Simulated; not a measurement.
# C6H13NO: single points with varied inputs, part 2 of 2

Gaussian basis; the settings change from run to run. The steps go on from the part before.

## Step 6: wPBEh/pcseg-2

This run has atoms shaken by 0.08 Å, a grid of angular degree 23, finite nuclei.

File in.yaml:

```yaml
crystal:
  periodic: [false, false, false]
  atoms:
    - {symbol: C, position_ang: [1.634829, 0.132223, -2.861884]}
    - {symbol: C, position_ang: [0.496517, -0.490781, -1.851113]}
    - {symbol: C, position_ang: [0.544126, 0.173894, -0.678905]}
    - {symbol: C, position_ang: [-0.618764, -0.594801, 0.265276]}
    - {symbol: O, position_ang: [-1.180144, -1.471152, -0.078310]}
    - {symbol: N, position_ang: [-0.767307, 0.002707, 1.442979]}
    - {symbol: C, position_ang: [-1.818368, -0.696816, 2.257057]}
    - {symbol: C, position_ang: [-0.168801, 1.109552, 2.132320]}
    - {symbol: H, position_ang: [1.352284, 1.309133, -3.205730]}
    - {symbol: H, position_ang: [1.635562, -0.470829, -3.818073]}
    - {symbol: H, position_ang: [2.633927, -0.073510, -2.452623]}
    - {symbol: H, position_ang: [-0.399619, -0.479990, -2.472057]}
    - {symbol: H, position_ang: [0.783625, -1.693707, -1.846827]}
    - {symbol: H, position_ang: [1.480452, 0.141397, -0.082804]}
    - {symbol: H, position_ang: [0.244693, 1.233219, -0.805192]}
    - {symbol: H, position_ang: [-1.334794, -0.884793, 3.216377]}
    - {symbol: H, position_ang: [-2.120158, -1.447827, 1.889443]}
    - {symbol: H, position_ang: [-2.478656, 0.137118, 2.753333]}
    - {symbol: H, position_ang: [0.192823, 0.831773, 2.923956]}
    - {symbol: H, position_ang: [0.465539, 1.561201, 1.362022]}
    - {symbol: H, position_ang: [-0.874953, 1.825992, 2.300305]}
basis:
  gaussian: {orbitals: pcseg-2, final_grid: {core_spheres: 8, valence_spheres: 7, degree: 23}, nuclear_model: gaussian}
hamiltonian: {xc: {name: wPBEh}}
```

Run with:

```bash
$ dft run in.yaml --threads 2 --pin off --events-out ev --progress --plain --max-ram 22528MiB --backend cuda --devices 0, --max-vram 18GiB
```

The program printed:

```text
Functional definition: wPBEh
  name "wPBEh"
  cite "Heyd, Scuseria & Ernzerhof, J. Chem. Phys. 118, 8207 (2003) doi:10.1063/1.1564060"
  cite "Krukau, Vydrov, Izmaylov & Scuseria, J. Chem. Phys. 125, 224106 (2006) doi:10.1063/1.2404663"
  cite "Heyd & Scuseria, J. Chem. Phys. 120, 7274 (2004) doi:10.1063/1.1668634"
  cite "Ernzerhof & Perdew, J. Chem. Phys. 109, 3313 (1998) doi:10.1063/1.476928"
  cite "Perdew, Burke & Ernzerhof, Phys. Rev. Lett. 77, 3865 (1996) doi:10.1103/PhysRevLett.77.3865"
  parent pbe
  parameter a = 0.25
  parameter omega = 0.11/bohr
  exchange = wpbe_x - a*pbe_x_sr(omega) + a*exact_x_sr(omega)
  correlation = pbe_c
1942 factors; their error is unknown
150 factors; integrals over basis functions are off by at most 3.2e-7 eV
mean field evaluation 1: about -9939.8420 eV, gradient 9.4e1 eV
mean field evaluation 2: about -9926.3174 eV, gradient 1.2e2 eV
mean field evaluation 4: about -9959.4105 eV, gradient 6.6e0 eV
mean field evaluation 8: about -9959.5122 eV, gradient 2.3e-1 eV
mean field evaluation 16: about -9959.4952 eV, gradient 7.2e-4 eV
mean field -9959.49523282 eV, -366.0046990177 hartree, gradient 6.2e-5 eV, S^2 0.000000; 0 other end points of the search recorded, 0 dependent functions left out
reference -9959.49529828 eV, -366.0047014235 hartree; 32, 32 occupied and 390, 390 virtual orbitals, 1942 factors
Total energy: -9959.49529828 eV, -366.0047014235 hartree
```

Run time: 4 s. Hardware: 1 × H100 (card shared with other runs) with 2 threads of AMD EPYC 7R13, shared host; peak host memory 0.93 GiB.

## Step 7: r2SCAN/cc-pVDZ

This run has a point charge of 0.50 e beside it, rVV10 dispersion.

File in.yaml:

```yaml
crystal:
  periodic: [false, false, false]
  atoms:
    - {symbol: C, position_ang: [1.611275, 0.114458, -2.874863]}
    - {symbol: C, position_ang: [0.567458, -0.556943, -2.000241]}
    - {symbol: C, position_ang: [0.431723, 0.123230, -0.651602]}
    - {symbol: C, position_ang: [-0.609373, -0.542770, 0.229612]}
    - {symbol: O, position_ang: [-1.236738, -1.510086, -0.163011]}
    - {symbol: N, position_ang: [-0.811363, -0.013349, 1.470318]}
    - {symbol: C, position_ang: [-1.778443, -0.622949, 2.348010]}
    - {symbol: C, position_ang: [-0.101830, 1.110018, 2.019358]}
    - {symbol: H, position_ang: [1.358578, 1.161646, -3.066557]}
    - {symbol: H, position_ang: [1.698114, -0.385722, -3.841785]}
    - {symbol: H, position_ang: [2.598833, 0.096400, -2.404108]}
    - {symbol: H, position_ang: [-0.404873, -0.558399, -2.498497]}
    - {symbol: H, position_ang: [0.818282, -1.609034, -1.845418]}
    - {symbol: H, position_ang: [1.398486, 0.122808, -0.134452]}
    - {symbol: H, position_ang: [0.166808, 1.178018, -0.791311]}
    - {symbol: H, position_ang: [-1.294514, -0.993364, 3.258528]}
    - {symbol: H, position_ang: [-2.247278, -1.453081, 1.825787]}
    - {symbol: H, position_ang: [-2.543896, 0.104048, 2.639707]}
    - {symbol: H, position_ang: [0.484448, 0.811235, 2.896729]}
    - {symbol: H, position_ang: [0.575076, 1.547411, 1.291857]}
    - {symbol: H, position_ang: [-0.805469, 1.887022, 2.338938]}
basis:
  gaussian: {orbitals: cc-pVDZ, point_charges: [{charge: 0.50, position_ang: [6.565, 0.051, 0.900]}]}
hamiltonian: {xc: {name: r2SCAN}, dispersion: rvv10}
output: {forces: true}
```

Run with:

```bash
$ dft run in.yaml --threads 2 --pin off --events-out ev --progress --plain --max-ram 22528MiB --backend cpu
```

The program printed:

```text
Functional definition: r2SCAN+rVV10
  name "r2SCAN+rVV10"
  cite "Furness, Kaplan, Ning, Perdew & Sun, J. Phys. Chem. Lett. 11, 8208 (2020) doi:10.1021/acs.jpclett.0c02405"
  cite "Furness, Kaplan, Ning, Perdew & Sun, J. Phys. Chem. Lett. 11, 9248 (2020) doi:10.1021/acs.jpclett.0c03077"
  cite "Vydrov & Van Voorhis, J. Chem. Phys. 133, 244103 (2010) doi:10.1063/1.3521275"
  cite "Sabatini, Gorni & de Gironcoli, Phys. Rev. B 87, 041108(R) (2013) doi:10.1103/PhysRevB.87.041108"
  cite "Ning et al., Phys. Rev. B 106, 075422 (2022) doi:10.1103/PhysRevB.106.075422"
  parent "r2scan"
  parameter k0 = 0.174
  parameter k1 = 0.065
  parameter a1 = 4.9479
  exchange = r2scan_x(k0 = k0, k1 = k1, a1 = a1)
  correlation = r2scan_c + rvv10(11.95, 0.0093)
2167 factors; their error is unknown
mean field evaluation 1: about -9949.4559 eV, gradient 7.8e1 eV
mean field evaluation 2: about -9938.1399 eV, gradient 1.1e2 eV
mean field evaluation 4: about -9963.7838 eV, gradient 7.6e0 eV
mean field evaluation 8: about -9963.9262 eV, gradient 2.7e-1 eV
mean field evaluation 16: about -9963.8430 eV, gradient 3.0e-4 eV
mean field -9963.84301890 eV, -366.1644772091 hartree, gradient 1.2e-5 eV, S^2 0.000000; 0 other end points of the search recorded, 0 dependent functions left out
the calculation of the forces begins
reference -9963.84303190 eV, -366.1644776871 hartree; 32, 32 occupied and 145, 145 virtual orbitals, 2167 factors
Total energy: -9963.84303190 eV, -366.1644776871 hartree
Atom 0 at     1.611275     0.114458    -2.874863 Å, force    -0.159825    -0.081017     0.050266 eV/Å
Atom 1 at     0.567458    -0.556943    -2.000241 Å, force     0.115848     0.127320     0.017427 eV/Å
Atom 2 at     0.431723     0.123230    -0.651602 Å, force    -0.084587    -0.080750    -0.078792 eV/Å
Atom 3 at    -0.609373    -0.542770     0.229612 Å, force     0.311687     0.296134    -0.097996 eV/Å
Atom 4 at    -1.236738    -1.510086    -0.163011 Å, force    -0.432610    -0.749003    -0.373489 eV/Å
Atom 5 at    -0.811363    -0.013349     1.470318 Å, force     0.043522     0.167870     0.201070 eV/Å
Atom 6 at    -1.778443    -0.622949     2.348010 Å, force    -0.039949     0.007260     0.050346 eV/Å
Atom 7 at    -0.101830     1.110018     2.019358 Å, force    -0.052414    -0.033437    -0.015190 eV/Å
Atom 8 at     1.358578     1.161646    -3.066557 Å, force    -0.061612     0.305364    -0.055503 eV/Å
Atom 9 at     1.698114    -0.385722    -3.841785 Å, force     0.036587    -0.132300    -0.277191 eV/Å
Atom 10 at     2.598833     0.096400    -2.404108 Å, force     0.322452     0.001942     0.149419 eV/Å
Atom 11 at    -0.404873    -0.558399    -2.498497 Å, force    -0.300979    -0.011101    -0.135336 eV/Å
Atom 12 at     0.818282    -1.609034    -1.845418 Å, force     0.048238    -0.343436     0.056146 eV/Å
Atom 13 at     1.398486     0.122808    -0.134452 Å, force     0.326261     0.028967     0.169158 eV/Å
Atom 14 at     0.166808     1.178018    -0.791311 Å, force    -0.052743     0.332729    -0.040283 eV/Å
Atom 15 at    -1.294514    -0.993364     3.258528 Å, force     0.138629    -0.103464     0.278901 eV/Å
Atom 16 at    -2.247278    -1.453081     1.825787 Å, force    -0.120012    -0.235087    -0.177903 eV/Å
Atom 17 at    -2.543896     0.104048     2.639707 Å, force    -0.218459     0.207209     0.093013 eV/Å
Atom 18 at     0.484448     0.811235     2.896729 Å, force     0.172428    -0.075110     0.302450 eV/Å
Atom 19 at     0.575076     1.547411     1.291857 Å, force     0.187220     0.139255    -0.227014 eV/Å
Atom 20 at    -0.805469     1.887022     2.338938 Å, force    -0.186610     0.237742     0.115778 eV/Å
Dipole moment:     0.153289     0.516570     0.374492 e Å
```

Wall time 9.5 s (2 threads of AMD EPYC 7R13, shared host); peak memory 0.37 GiB.

Largest force 0.942 eV/Å, dipole 3.15 D.

## Step 8: revPBE/6-31G

Options: multiplicity 3, finite nuclei, high accuracy, the search for lower states set to off.

in.yaml, as its differences from that of step 7:

```diff
@@ -25,4 +25,6 @@
 basis:
-  gaussian: {orbitals: cc-pVDZ, point_charges: [{charge: 0.50, position_ang: [6.565, 0.051, 0.900]}]}
-hamiltonian: {xc: {name: r2SCAN}, dispersion: rvv10}
-output: {forces: true}
+  gaussian: {orbitals: 6-31G, nuclear_model: gaussian}
+magnetization: {spin_polarized: true, initial_magnetization: 2}
+hamiltonian: {xc: {name: revPBE}}
+accuracy: high
+scf: {lower_state_search: off}
```

Same command.

The program printed:

```text
Functional definition: revPBE
  name "revPBE"
  cite "Zhang & Yang, Phys. Rev. Lett. 80, 890 (1998) doi:10.1103/PhysRevLett.80.890"
  cite "Perdew, Burke & Ernzerhof, Phys. Rev. Lett. 77, 3865 (1996) doi:10.1103/PhysRevLett.77.3865"
  parameter kappa = 1.245
  parameter beta = 0.06672455060314922
  exchange = pbe_x(kappa = kappa, mu = beta*pi^2/3)
  correlation = pbe_c(beta = beta)
these checks for a lower state are left out or cut short: stability, starts, cluster_reference, orbital_swaps, neighbouring_geometries, increment
2724 factors; integrals over basis functions are off by at most 1.4e-8 eV
mean field evaluation 1: about -9945.9303 eV, gradient 5.5e1 eV
mean field evaluation 2: about -9890.5005 eV, gradient 1.1e2 eV
mean field evaluation 4: about -9958.4571 eV, gradient 2.3e1 eV
mean field evaluation 8: about -9959.8368 eV, gradient 1.3e1 eV
mean field evaluation 16: about -9960.7719 eV, gradient 2.9e-3 eV
mean field -9960.77186388 eV, -366.0516143438 hartree, gradient 1.4e-8 eV, S^2 2.003548; 0 other end points of the search recorded, 0 dependent functions left out
reference -9960.77186798 eV, -366.0516144946 hartree; 33, 31 occupied and 65, 67 virtual orbitals, 2724 factors
Total energy: -9960.77186798 eV, -366.0516144946 hartree
Checks for a lower state left out: stability, starts, cluster_reference, orbital_swaps, neighbouring_geometries, increment
```

Run time: 7.5 s. Hardware: 2 threads of AMD EPYC 7R13, shared host; peak memory 0.35 GiB.

⟨S²⟩ 2.004.

## Step 9: PBE0/STO-3G

This run has atoms shaken by 0.15 Å, the search for lower states set to full.

File in.yaml:

```yaml
crystal:
  periodic: [false, false, false]
  atoms:
    - {symbol: C, position_ang: [1.891056, 0.243348, -2.641767]}
    - {symbol: C, position_ang: [0.613061, -0.424403, -2.143571]}
    - {symbol: C, position_ang: [0.525307, 0.045660, -0.542701]}
    - {symbol: C, position_ang: [-0.587905, -0.596365, 0.189080]}
    - {symbol: O, position_ang: [-1.244945, -1.558760, -0.170068]}
    - {symbol: N, position_ang: [-0.590917, 0.076030, 1.635523]}
    - {symbol: C, position_ang: [-1.855957, -0.788575, 2.298546]}
    - {symbol: C, position_ang: [-0.046546, 1.104313, 1.816977]}
    - {symbol: H, position_ang: [1.510170, 1.066520, -2.933303]}
    - {symbol: H, position_ang: [1.768406, -0.670353, -3.681772]}
    - {symbol: H, position_ang: [2.421408, 0.387370, -2.447332]}
    - {symbol: H, position_ang: [-0.471234, -0.716272, -2.452888]}
    - {symbol: H, position_ang: [0.716889, -1.430266, -1.885956]}
    - {symbol: H, position_ang: [1.478260, 0.071170, -0.282765]}
    - {symbol: H, position_ang: [0.075024, 1.074993, -0.787317]}
    - {symbol: H, position_ang: [-0.989054, -0.960181, 3.261777]}
    - {symbol: H, position_ang: [-2.045066, -1.322334, 1.948822]}
    - {symbol: H, position_ang: [-2.363364, -0.131508, 2.822445]}
    - {symbol: H, position_ang: [0.053106, 0.770638, 3.157484]}
    - {symbol: H, position_ang: [0.609681, 1.510590, 1.144762]}
    - {symbol: H, position_ang: [-0.643802, 1.965040, 2.248778]}
basis:
  gaussian: {orbitals: STO-3G}
hamiltonian: {xc: {name: PBE0}}
scf: {lower_state_search: full}
output: {forces: true}
```

The command is unchanged.

The program printed:

```text
Functional definition: PBE0
  name "PBE0"
  cite "Adamo & Barone, J. Chem. Phys. 110, 6158 (1999) doi:10.1063/1.478522"
  cite "Perdew, Burke & Ernzerhof, Phys. Rev. Lett. 77, 3865 (1996) doi:10.1103/PhysRevLett.77.3865"
  parent pbe
  parameter a = 0.25
  parameter kappa = 0.804
  parameter beta = 0.06672455060314922
  exchange = (1 - a)*pbe_x(kappa = kappa, mu = beta*pi^2/3) + a*exact_x
  correlation = pbe_c(beta = beta)
758 factors; integrals over basis functions are off by at most 4.1e-5 eV
mean field evaluation 1: about -9792.8267 eV, gradient 2.9e1 eV
mean field evaluation 2: about -9792.7936 eV, gradient 2.9e1 eV
mean field evaluation 4: about -9794.9078 eV, gradient 1.1e1 eV
mean field evaluation 8: about -9795.2368 eV, gradient 7.6e-2 eV
mean field evaluation 16: about -9795.2368 eV, gradient 3.5e-5 eV
mean field -9795.23684278 eV, -359.9683145222 hartree, gradient 3.5e-5 eV, S^2 0.000000; 0 other end points of the search recorded, 0 dependent functions left out
the calculation of the forces begins
reference -9795.23686553 eV, -359.9683153582 hartree; 32, 32 occupied and 21, 21 virtual orbitals, 758 factors
Total energy: -9795.23686553 eV, -359.9683153582 hartree
Atom 0 at     1.891056     0.243348    -2.641767 Å, force   -99.764640   -35.250685   -43.142254 eV/Å
Atom 1 at     0.613061    -0.424403    -2.143571 Å, force    -1.858884    -1.972408     8.116343 eV/Å
Atom 2 at     0.525307     0.045660    -0.542701 Å, force    -6.962820     3.189251    -8.259958 eV/Å
Atom 3 at    -0.587905    -0.596365     0.189080 Å, force     2.051583     2.202056     4.180438 eV/Å
Atom 4 at    -1.244945    -1.558760    -0.170068 Å, force    -1.548056    -1.422138    -0.093514 eV/Å
Atom 5 at    -0.590917     0.076030     1.635523 Å, force   -15.315317   -25.730260   -13.192474 eV/Å
Atom 6 at    -1.855957    -0.788575     2.298546 Å, force    31.681309    54.624255    38.578815 eV/Å
Atom 7 at    -0.046546     1.104313     1.816977 Å, force     4.239664    17.071680    16.033801 eV/Å
Atom 8 at     1.510170     1.066520    -2.933303 Å, force    -3.050898     7.655961    -3.912381 eV/Å
Atom 9 at     1.768406    -0.670353    -3.681772 Å, force     2.341753     4.783821     3.341825 eV/Å
Atom 10 at     2.421408     0.387370    -2.447332 Å, force    99.100120    23.298800    38.782496 eV/Å
Atom 11 at    -0.471234    -0.716272    -2.452888 Å, force     1.754913     3.288853    -1.470029 eV/Å
Atom 12 at     0.716889    -1.430266    -1.885956 Å, force     2.399242    -3.122761    -0.019074 eV/Å
Atom 13 at     1.478260     0.071170    -0.282765 Å, force     5.332682     0.163929     2.641937 eV/Å
Atom 14 at     0.075024     1.074993    -0.787317 Å, force     1.558988    -0.753766     1.310103 eV/Å
Atom 15 at    -0.989054    -0.960181     3.261777 Å, force    -3.771893    -1.090897    -2.794881 eV/Å
Atom 16 at    -2.045066    -1.322334     1.948822 Å, force   -19.282430   -54.132238   -36.089420 eV/Å
Atom 17 at    -2.363364    -0.131508     2.822445 Å, force    -4.717958     3.829850     2.112398 eV/Å
Atom 18 at     0.053106     0.770638     3.157484 Å, force     2.959786     2.032592    -2.284400 eV/Å
Atom 19 at     0.609681     1.510590     1.144762 Å, force     3.388622     0.646216    -1.739637 eV/Å
Atom 20 at    -0.643802     1.965040     2.248778 Å, force    -0.535766     0.687888    -2.100133 eV/Å
Dipole moment:    -0.051548     0.240212    -0.013275 e Å
```

It took 2.1 s on 2 threads of AMD EPYC 7R13, shared host.

Largest force 114.267 eV/Å, dipole 1.18 D.

## Step 10: The runs in one table

| level | charge | multiplicity | geometry | functions | energy (eV) | time |
| --- | --- | --- | --- | --- | --- | --- |
| CAM-B3LYP/cc-pVDZ | 0 | 1 | relaxed, point charge | 177 | -9966.845 | 4.4 s |
| revPBE/6-31G* | 0 | 1 | shaken | 146 | -9969.190 | 18 s |
| r2SCAN0/6-31G | 1 | 2 | shaken | 98 | -9952.330 | 24 s |
| revPBE0/ANO-RCC-VTZP | 0 | 1 | relaxed | 422 | -9977.204 | 12 s |
| wPBEh/pcseg-2 | 0 | 1 | shaken | 422 | -9959.495 | 4 s |
| r2SCAN/cc-pVDZ | 0 | 1 | relaxed, point charge | 177 | -9963.843 | 9.5 s |
| revPBE/6-31G | 0 | 3 | relaxed | 98 | -9960.772 | 7.5 s |
| PBE0/STO-3G | 0 | 1 | shaken | 53 | -9795.237 | 2.1 s |

## Step 11: Results

This closing draws on all 2 parts.

```
quantity                value
    runs                    8
quickest   PBE0/STO-3G, 2.1 s
 slowest  r2SCAN0/6-31G, 24 s
```

**Reading.** The runs differ in state or geometry as well as level, so their energies can't be set against each other. Run time spans a factor of 11, from PBE0/STO-3G to r2SCAN0/6-31G. The jobs differ in tasks and options as well as level. At the PBE0-D4/def2-TZVP geometry and in the same state, the sound runs without point charges leave forces up to 0.16 eV/Å (revPBE0/ANO-RCC-VTZP), against 114.3 eV/Å where the atoms were moved.
